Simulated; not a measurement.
# LiCl: structure types compared, part 2 of 3

Aim: relax 2 candidate structures of LiCl by the same steps and rank them by energy.

DFT PBE, scalar-relativistic, plane waves, PAW. The steps go on from the part before.

## 6. Rough relaxation on the coarse mesh (candidate B)

input.yaml reads:

```yaml
crystal:
  lattice:
    - [2.0689717044, -4.8659149344, 0.0]
    - [2.0689717044, 4.8659149344, 0.0]
    - [0.0, 0.0, 3.5249147556]
  atoms:
    - { symbol: Li, position: [0.64, 0.36, 0.25] }
    - { symbol: Li, position: [0.36, 0.64, 0.75] }
    - { symbol: Cl, position: [0.93, 0.07, 0.25] }
    - { symbol: Cl, position: [0.07, 0.93, 0.75] }
basis:
  ecutwfc: 420
kpoints:
  mp_grid: { grid: [4, 4, 6] }
hamiltonian:
  xc: pbe
scf:
  occupations: { method: gaussian, width: 0.1 }
  lower_state_search: "off"
output:
  forces: true
  stress: true
  eigenvalues: true
relax:
  adjacent_minimum: "off"
  f_tol: 0.04
  max_steps: 70
  cell: { stress_tol: 0.4 }
```

Launch:

```bash
$ dft run input.yaml --threads 1 --pin off --max-ram 2560MiB --backend cpu --events-out ev --progress --plain --runs-dir out
```

Output:

```text
Warning: RAYON_NUM_THREADS=1 ignored (pool sized by the plan → 1); use --threads N
Engine: dft, aarch64-unknown-linux-gnu
Pseudopotentials: kind: paw
Pseudopotential: Li, paw, valence charge 3, recommended cutoff 420 eV (normal), Li.paw
Pseudopotential: Cl, paw, valence charge 7, recommended cutoff 420 eV (normal), Cl.paw
Functional definition: PBE
  parameter kappa = 0.804
  parameter beta = 0.06672455060314922
  exchange = pbe_x(kappa = kappa, mu = beta*pi^2/3)
  correlation = pbe_c(beta = beta)
Crystal: 4 atoms, lattice volume = 70.974 Å³
Basis set: ecut = 420 eV, 1373 PW (Γ), exchange–correlation on 72×72×48 points (8 copies of the dense FFT grid, shifted against one another)
Bands: 14, of which v1, the nominal top of the filled ones, is band 10 counted from 1 (9 counted from 0)
Symmetry: 8 space group operations
Space group: Cmcm (ITA 63), of the structure as read, at distance tolerance 4.1e-5 Å
k-points: 28 of 96
Non-local potential: Li, projectors of the file, l = 0: 3, l = 1: 2, l = 2: 1
Non-local potential: Cl, projectors of the file, l = 0: 2, l = 1: 2, l = 2: 2
PAW form: soft (Blöchl's): semilocal exchange-correlation on the pseudo side does not see the compensation charge
PAW one-centre angular grid: Li, 110 points (default); XC on 64 Gauss nodes
PAW one-centre angular grid: Cl, 110 points (default); XC on 64 Gauss nodes
Initial density: superposition of atomic densities (neutral atoms: chi_scale 0, normalization atom), corrected by the library's trained network
Initial wavefunctions: pseudopotential atomic-orbital guess
Functional: x = pbe(κ = 0.804, μ = 0.2195149727645171), c = pbe(β = 0.06672455060314922)
SCF iter   1: F=—  HF=-2569.480945 eV  |F-HF|=—  |Δ(HF+E_count)|=         —  Δρ=3.44e-3  dr2=1.83e-2  ethr=1.77e-3  ⟨swp⟩=6.0  Hψ=2144  notcnv=0
preconditioner: auto → none  [insulator: Δε(μ)=0.696 eV  Ē_g=9.982 eV  σ=0.100 eV  W_gap=1.00  n_scr=12 (ndim 8)  ℏωp=16.7 eV  f_vac=0.000  D(μ)=0.00/eV (n_scr^D=0)  ε∞_Penn≈3.8]
SCF iter   2: F=—  HF=-2569.477140 eV  |F-HF|=—  |Δ(HF+E_count)|=   3.81e-3  Δρ=1.63e-3  dr2=3.01e-3  ethr=9.15e-5  ⟨swp⟩=2.4  Hψ=817  notcnv=0
SCF iter   3: F=—  HF=-2569.477988 eV  |F-HF|=—  |Δ(HF+E_count)|=   8.48e-4  Δρ=7.20e-4  dr2=6.82e-4  ethr=1.50e-5  ⟨swp⟩=2.2  Hψ=563  notcnv=0
SCF iter   4: F=—  HF=-2569.478021 eV  |F-HF|=—  |Δ(HF+E_count)|=   3.40e-5  Δρ=2.68e-4  dr2=6.12e-5  ethr=3.41e-6  ⟨swp⟩=2.0  Hψ=554  notcnv=0
SCF iter   5: F=—  HF=-2569.478092 eV  |F-HF|=—  |Δ(HF+E_count)|=   7.04e-5  Δρ=9.01e-5  dr2=4.04e-6  ethr=3.06e-7  ⟨swp⟩=2.0  Hψ=558  notcnv=0
SCF iter   6: F=-2569.478099 eV  HF=-2569.478099 eV  |F-HF|=1.22e-7  |Δ(HF+E_count)|=   7.41e-6  Δρ=1.13e-5  dr2=7.17e-8  ethr=5.00e-10  ⟨swp⟩=4.1  Hψ=2033  notcnv=0
SCF 1 converged in 6 iterations: F = -2569.478099 eV  dr2 = 7.17e-8
relax step   1: F+E_penalty+E_count = -2569.47809943 eV  Δ(F+E_penalty+E_count) = +0.000e0 eV  max|allowed force component| = 9.490e0 eV/Å  Δτ_max = 0.0000 Å  P = +18.103 GPa  Ω = 70.974 Å³  (6 SCF iters, dr2 threshold 1.00e-7 eV, accepted)
Crystal: 4 atoms, lattice volume = 71.954 Å³
Basis set: ecut = 420 eV, 1387 PW (Γ), exchange–correlation on 72×72×48 points (8 copies of the dense FFT grid, shifted against one another)
Initial density: handed on by an earlier stage of this run
Initial wavefunctions: those handed on with the density
iter 1 solved again at ethr=1.51e-4 eV; its pass at ethr=3.10e-3 eV (dr2=3.03e-2 eV) is discarded
SCF iter   1: F=—  HF=-2572.804856 eV  |F-HF|=—  |Δ(HF+E_count)|=         —  Δρ=8.00e-3  dr2=3.26e-2  ethr=1.51e-4  ⟨swp⟩=1.0  Hψ=2767  notcnv=0
preconditioner: auto → none  [insulator: Δε(μ)=2.714 eV  Ē_g=11.479 eV  σ=0.100 eV  W_gap=1.00  n_scr=12 (ndim 8)  ℏωp=17.5 eV  f_vac=0.000  D(μ)=0.00/eV (n_scr^D=0)  ε∞_Penn≈3.3]
SCF iter   2: F=—  HF=-2572.806422 eV  |F-HF|=—  |Δ(HF+E_count)|=   1.57e-3  Δρ=4.29e-3  dr2=6.66e-3  ethr=1.51e-4  ⟨swp⟩=2.0  Hψ=554  notcnv=0
SCF iter   3: F=—  HF=-2572.807899 eV  |F-HF|=—  |Δ(HF+E_count)|=   1.48e-3  Δρ=1.76e-3  dr2=1.33e-3  ethr=3.33e-5  ⟨swp⟩=2.3  Hψ=551  notcnv=0
SCF iter   4: F=—  HF=-2572.808435 eV  |F-HF|=—  |Δ(HF+E_count)|=   5.36e-4  Δρ=1.69e-4  dr2=9.96e-6  ethr=6.66e-6  ⟨swp⟩=2.0  Hψ=557  notcnv=0
SCF iter   5: F=—  HF=-2572.808488 eV  |F-HF|=—  |Δ(HF+E_count)|=   5.27e-5  Δρ=5.15e-5  dr2=1.30e-6  ethr=4.98e-8  ⟨swp⟩=2.0  Hψ=614  notcnv=0
SCF iter   6: F=-2572.808489 eV  HF=-2572.808488 eV  |F-HF|=1.63e-8  |Δ(HF+E_count)|=   9.09e-7  Δρ=5.74e-6  dr2=1.44e-8  ethr=2.00e-9  ⟨swp⟩=5.6  Hψ=1816  notcnv=0
SCF 2 converged in 6 iterations: F = -2572.808489 eV  dr2 = 1.44e-8
relax step   2: F+E_penalty+E_count = -2572.80848851 eV  Δ(F+E_penalty+E_count) = -3.330e0 eV  max|allowed force component| = 5.152e0 eV/Å  Δτ_max = 0.1940 Å  P = +6.964 GPa  Ω = 71.954 Å³  energy of the carried Pulay correction = -1.437e-5 eV  (6 SCF iters, dr2 threshold 4.00e-7 eV, accepted)
Crystal: 4 atoms, lattice volume = 70.703 Å³
Basis set: ecut = 420 eV, 1365 PW (Γ), exchange–correlation on 72×72×48 points (8 copies of the dense FFT grid, shifted against one another)
iter 1 solved again at ethr=8.83e-5 eV; its pass at ethr=3.10e-3 eV (dr2=1.77e-2 eV) is discarded
SCF iter   1: F=—  HF=-2574.449470 eV  |F-HF|=—  |Δ(HF+E_count)|=         —  Δρ=6.72e-3  dr2=1.77e-2  ethr=8.83e-5  ⟨swp⟩=1.0  Hψ=2842  notcnv=0
preconditioner: auto → none  [insulator: Δε(μ)=4.004 eV  Ē_g=11.925 eV  σ=0.100 eV  W_gap=1.00  n_scr=12 (ndim 8)  ℏωp=17.7 eV  f_vac=0.000  D(μ)=0.00/eV (n_scr^D=0)  ε∞_Penn≈3.2]
SCF iter   2: F=—  HF=-2574.449392 eV  |F-HF|=—  |Δ(HF+E_count)|=   7.79e-5  Δρ=3.16e-3  dr2=3.16e-3  ethr=8.83e-5  ⟨swp⟩=2.1  Hψ=568  notcnv=0
SCF iter   3: F=—  HF=-2574.450313 eV  |F-HF|=—  |Δ(HF+E_count)|=   9.21e-4  Δρ=8.65e-4  dr2=4.92e-4  ethr=1.58e-5  ⟨swp⟩=2.4  Hψ=576  notcnv=0
SCF iter   4: F=—  HF=-2574.450295 eV  |F-HF|=—  |Δ(HF+E_count)|=   1.84e-5  Δρ=1.37e-4  dr2=1.81e-5  ethr=2.46e-6  ⟨swp⟩=2.1  Hψ=561  notcnv=0
SCF iter   5: F=—  HF=-2574.450220 eV  |F-HF|=—  |Δ(HF+E_count)|=   7.51e-5  Δρ=5.95e-5  dr2=1.19e-6  ethr=9.03e-8  ⟨swp⟩=2.0  Hψ=560  notcnv=0
SCF iter   6: F=-2574.450221 eV  HF=-2574.450221 eV  |F-HF|=5.08e-8  |Δ(HF+E_count)|=   1.14e-6  Δρ=9.14e-6  dr2=2.80e-8  ethr=2.00e-9  ⟨swp⟩=5.2  Hψ=1874  notcnv=0
SCF 3 converged in 6 iterations: F = -2574.450221 eV  dr2 = 2.80e-8
relax step   3: F+E_penalty+E_count = -2574.45022075 eV  Δ(F+E_penalty+E_count) = -1.642e0 eV  max|allowed force component| = 2.246e0 eV/Å  Δτ_max = 0.1948 Å  P = +2.274 GPa  Ω = 70.703 Å³  energy of the carried Pulay correction = +3.998e-6 eV  (6 SCF iters, dr2 threshold 4.00e-7 eV, accepted)
[... from here on, the SCF cycles and remarks between the steps are left out ...]
relax step   4: F+E_penalty+E_count = -2575.10575920 eV  Δ(F+E_penalty+E_count) = -6.555e-1 eV  max|allowed force component| = 6.826e-1 eV/Å  Δτ_max = 0.1369 Å  P = +2.126 GPa  Ω = 68.354 Å³  energy of the carried Pulay correction = +3.940e-5 eV  (6 SCF iters, dr2 threshold 4.00e-7 eV, accepted)
relax step   5: F+E_penalty+E_count = -2575.34073511 eV  Δ(F+E_penalty+E_count) = -2.350e-1 eV  max|allowed force component| = 1.082e-1 eV/Å  Δτ_max = 0.0690 Å  P = +2.607 GPa  Ω = 67.827 Å³  energy of the carried Pulay correction = +4.752e-5 eV  (6 SCF iters, dr2 threshold 4.00e-7 eV, accepted)
relax step   6: F+E_penalty+E_count = -2575.42993233 eV  Δ(F+E_penalty+E_count) = -8.920e-2 eV  max|allowed force component| = 1.002e-1 eV/Å  Δτ_max = 0.0265 Å  P = +1.594 GPa  Ω = 70.244 Å³  energy of the carried Pulay correction = +1.083e-5 eV  (5 SCF iters, dr2 threshold 4.00e-7 eV, accepted)
relax step   7: F+E_penalty+E_count = -2575.47990168 eV  Δ(F+E_penalty+E_count) = -4.997e-2 eV  max|allowed force component| = 6.532e-2 eV/Å  Δτ_max = 0.0287 Å  P = +0.832 GPa  Ω = 73.119 Å³  energy of the carried Pulay correction = -3.120e-5 eV  (5 SCF iters, dr2 threshold 4.00e-7 eV, accepted)
relax step   8: F+E_penalty+E_count = -2575.50335973 eV  Δ(F+E_penalty+E_count) = -2.346e-2 eV  max|allowed force component| = 1.752e-2 eV/Å  Δτ_max = 0.0383 Å  P = +0.271 GPa  Ω = 76.309 Å³  energy of the carried Pulay correction = -7.592e-5 eV  (5 SCF iters, dr2 threshold 4.00e-7 eV, accepted)
relax step   9: F+E_penalty+E_count = -2575.50740367 eV  Δ(F+E_penalty+E_count) = -4.044e-3 eV  max|allowed force component| = 2.196e-4 eV/Å  Δτ_max = 0.0244 Å  P = -0.001 GPa  Ω = 78.382 Å³  energy of the carried Pulay correction = -1.040e-4 eV  (5 SCF iters, dr2 threshold 4.00e-7 eV, accepted)
relax step  10: F+E_penalty+E_count = -2575.52249031 eV  Δ(F+E_penalty+E_count) = -1.509e-2 eV  max|allowed force component| = 1.618e-3 eV/Å  Δτ_max = 0.0000 Å  P = +0.229 GPa  Ω = 78.382 Å³  stress off target by 6.31e-1 GPa  SCF on the basis re-selected at this cell (its energy is not comparable with the rows above)  (6 SCF iters)
relax step  11: F+E_penalty+E_count = -2575.52880613 eV  Δ(F+E_penalty+E_count) = -6.316e-3 eV  max|allowed force component| = 4.411e-3 eV/Å  Δτ_max = 0.0223 Å  P = +0.103 GPa  Ω = 80.444 Å³  energy of the carried Pulay correction = -3.061e-5 eV  (5 SCF iters, dr2 threshold 4.00e-7 eV, accepted)
relax step  12: F+E_penalty+E_count = -2575.53273807 eV  Δ(F+E_penalty+E_count) = -3.932e-3 eV  max|allowed force component| = 1.374e-2 eV/Å  Δτ_max = 0.0341 Å  P = +0.116 GPa  Ω = 83.013 Å³  energy of the carried Pulay correction = -8.638e-5 eV  (7 SCF iters, accepted)
relax step  13: F+E_penalty+E_count = -2575.53368742 eV  Δ(F+E_penalty+E_count) = -9.494e-4 eV  max|allowed force component| = 1.041e-2 eV/Å  Δτ_max = 0.0189 Å  P = +0.024 GPa  Ω = 84.790 Å³  energy of the carried Pulay correction = -1.388e-4 eV  (7 SCF iters, accepted)
relax step  14: F+E_penalty+E_count = -2575.53390620 eV  Δ(F+E_penalty+E_count) = -2.188e-4 eV  max|allowed force component| = 4.017e-3 eV/Å  Δτ_max = 0.0142 Å  P = +0.014 GPa  Ω = 85.868 Å³  energy of the carried Pulay correction = -1.714e-4 eV  (6 SCF iters, accepted)
Basis set: ecut = 420 eV, 1693 PW (Γ), exchange–correlation on 96×96×48 points (8 copies of the dense FFT grid, shifted against one another)
iter 1 solved again at ethr=2.60e-7 eV; its pass at ethr=3.10e-3 eV (dr2=5.20e-5 eV) is discarded
SCF iter   1: F=—  HF=-2575.532387 eV  |F-HF|=—  |Δ(HF+E_count)|=         —  Δρ=2.49e-4  dr2=2.50e-6  ethr=2.60e-7  ⟨swp⟩=2.7  Hψ=3104  notcnv=0
preconditioner: auto → none  [insulator: Δε(μ)=5.638 eV  Ē_g=12.483 eV  σ=0.100 eV  W_gap=1.00  n_scr=14 (ndim 8)  ℏωp=16.0 eV  f_vac=0.176  D(μ)=0.00/eV (n_scr^D=0)  ε∞_Penn≈2.6]
SCF iter   2: F=—  HF=-2575.533609 eV  |F-HF|=—  |Δ(HF+E_count)|=   1.22e-3  Δρ=1.24e-4  dr2=8.10e-7  ethr=1.25e-8  ⟨swp⟩=2.8  Hψ=715  notcnv=0
SCF iter   3: F=—  HF=-2575.534179 eV  |F-HF|=—  |Δ(HF+E_count)|=   5.70e-4  Δρ=5.37e-5  dr2=1.79e-7  ethr=4.05e-9  ⟨swp⟩=2.0  Hψ=673  notcnv=0
SCF iter   4: F=—  HF=-2575.534306 eV  |F-HF|=—  |Δ(HF+E_count)|=   1.28e-4  Δρ=1.02e-5  dr2=1.20e-8  ethr=8.96e-10  ⟨swp⟩=2.0  Hψ=672  notcnv=0
SCF iter   5: F=-2575.534311 eV  HF=-2575.534311 eV  |F-HF|=3.26e-8  |Δ(HF+E_count)|=   4.49e-6  Δρ=1.22e-6  dr2=1.05e-9  ethr=1.28e-11  ⟨swp⟩=6.1  Hψ=1831  notcnv=0
SCF 15 converged in 5 iterations: F = -2575.534311 eV  dr2 = 1.05e-9
relax step  15: F+E_penalty+E_count = -2575.53431093 eV  Δ(F+E_penalty+E_count) = -4.047e-4 eV  max|allowed force component| = 4.101e-3 eV/Å  Δτ_max = 0.0000 Å  P = +0.021 GPa  Ω = 85.868 Å³  stress off target by 5.77e-2 GPa  SCF on the basis re-selected at this cell (its energy is not comparable with the rows above)  (5 SCF iters)
basis re-selected at this cell: Δ(F+E_penalty+E_count) = -4.047e-4 eV, ΔP = +0.007 GPa vs the last step (what re-selecting the basis moved, of the pressure what is left beyond the Pulay correction that the steps carried, after the strain that the cell walked since its last selection, with what the two solves' SCF thresholds leave and, on support functions, any second-order correction that the steps lacked; it is no measure of the basis error at this ecutwfc). The dense FFT grid was sized anew with the basis: this SCF ran on 48×48×24 points, the steps before it on 45×45×24, so part of this shift can come from that change (see relax.cell in the input reference). This SCF's stress stands 5.77e-2 GPa from its target on what of the cell is left free (relax.cell.stress_tol is 4.00e-1 GPa) and its largest allowed force component is 4.10e-3 eV/Å (relax.f_tol is 4.00e-2 eV/Å): within both
SCF converged after 5 iterations
Free energy (F): -2575.534311 eV
Harris-Foulkes:  -2575.534311 eV  (|F-HF|=3.26e-8)
Internal energy: -2575.534311 eV  (E = F + TS)
E sigma→0 (E₀):  -2575.534311 eV
Fermi energy:    2.623903 eV
--- Per-component energies (eV) ---
  E_band       = -242.836499
  E_kinetic    = 367.170047
  E_local      = -959.233929  (includes V_loc(G=0)·N_el)
  E_nonlocal   = -9.462263
  E_hartree    = 325.808112
  E_xc         = -237.068502
  E_vxc        = -273.445633  (∫ρ·V_xc dr)
  E_paw        = -1360.858638  (= ΣΔE_a)
  E_vpaw       = -19.480995  (= ΣTr[D̂ρ^β])
  E_aug_tail   = 0.000210  (compensation charges beyond the density's cutoff)
  E_ewald      = -701.889349
  E_smearing   = -0.000000  (= −TS)
  E_closure    = 0.000000  (closes the sum)
  Σ components = -2575.534311   (vs F -2575.534311, Δ=0.00e0)
--- Forces (eV/Å), atoms counted from 1 ---
  atom   1  Li    -0.00000000     0.00195182     0.00000000
  atom   2  Li     0.00000000    -0.00195182    -0.00000000
  atom   3  Cl     0.00000000    -0.00410061    -0.00000000
  atom   4  Cl    -0.00000000     0.00410061     0.00000000
  max |Σ_I F_I| component: 8.67e-19 eV/Å
--- Stress (GPa, compression-positive) ---
       -0.001738       0.000000       0.000000
        0.000000       0.057731      -0.000000
        0.000000      -0.000000       0.007209
  P = ⅓ Tr σ = 0.0211 GPa (0.211 kbar)
--- Band table (eV; the first three rows and the last of 28) ---
  k-point 0: bands = ["-43.6997", "-43.6945", "-13.3471", "-12.9735", "-2.4479", "-0.8695", "-0.8436", "-0.5423", "-0.3740", "-0.3546", "5.4509", "7.9403", "8.7946", "9.7628"]
  k-point 1: bands = ["-43.6990", "-43.6945", "-13.2698", "-12.9394", "-2.2969", "-1.4485", "-0.9085", "-0.7329", "-0.4769", "-0.3151", "5.9618", "7.9394", "9.3464", "9.4512"]
  k-point 2: bands = ["-43.6974", "-43.6948", "-13.0885", "-12.8890", "-2.2614", "-2.1914", "-1.5120", "-0.6298", "-0.4718", "-0.2157", "6.9925", "7.4949", "8.3484", "9.3520"]
  k-point 27: bands = ["-43.6957", "-43.6957", "-12.9283", "-12.9283", "-2.6151", "-2.6151", "-0.9236", "-0.9236", "-0.2481", "-0.2481", "6.6533", "6.6533", "8.8112", "8.8112"]
--- Relaxed structure (13 steps of the walk, 13 accepted, 2 SCFs on fresh bases) ---
  F+E_penalty+E_count = -2575.53431093 eV   max|allowed force component| = 4.101e-3 eV/Å   (the final SCF, on the basis selected at the relaxed cell)
  cell:  # Å, volume = 85.8684 Å³
    - [1.7618082769304975, -6.909113369141218, -2.2989359133509075e-33]
    - [1.7618082769304975, 6.909113369141218, -9.206437156250163e-35]
    - [-2.036778020456112e-33, 7.993392985940968e-34, 3.527135836575628]
  atoms:
    - { symbol: Li, position: [0.6706402465239722, 0.3293597534760277, 0.25] }
    - { symbol: Li, position: [0.3293597534760277, 0.6706402465239722, 0.75] }
    - { symbol: Cl, position: [0.8493713669663427, 0.1506286330336572, 0.25] }
    - { symbol: Cl, position: [0.15062863303365714, 0.8493713669663429, 0.75] }
```

Wall time 33 s (1 thread of Arm Neoverse V2, shared host); peak memory 0.35 GiB.

Relaxation path:

```
step  energy from step 1 (eV/cell)  largest force component (eV/Å)  pressure (GPa)  volume (Å³)
   1                        0.0000                          9.4898           18.10        70.97
   2                       -3.3304                          5.1521            6.96        71.95
   3                       -4.9721                          2.2462            2.27        70.70
   4                       -5.6277                          0.6826            2.13        68.35
   5                       -5.8626                          0.1082            2.61        67.83
   6                       -5.9518                          0.1002            1.59        70.24
   7                       -6.0018                          0.0653            0.83        73.12
   8                       -6.0253                          0.0175            0.27        76.31
   9                       -6.0293                          0.0002            0.00        78.38
  10                       -6.0444                          0.0016            0.23        78.38
  11                       -6.0507                          0.0044            0.10        80.44
  12                       -6.0546                          0.0137            0.12        83.01
  13                       -6.0556                          0.0104            0.02        84.79
  14                       -6.0558                          0.0040            0.01        85.87
  15                       -6.0562                          0.0041            0.02        85.87
```

Step 1 is the start. Steps 10, 15 each repeat the geometry before them on a plane-wave basis chosen anew, so the energy can jump there without any move.

Lengths and angles in the start's conventional setting:

|  | before | after | change |
| --- | --- | --- | --- |
| a (Å) | 4.138 | 3.524 | -14.8 % |
| b (Å) | 9.732 | 13.818 | +42.0 % |
| c (Å) | 3.525 | 3.527 | +0.1 % |
| volume (Å³/atom) | 17.74 | 21.47 | +21.0 % |
| shortest distance (Å) | 2.228 | 2.470 | +10.9 % |
| space group (0.01 Å) | Cmcm | Cmcm | same |

The run keeps the 8 symmetry operations of the start, so it could not have lowered the symmetry.

(Continued in part 3 of 3.)
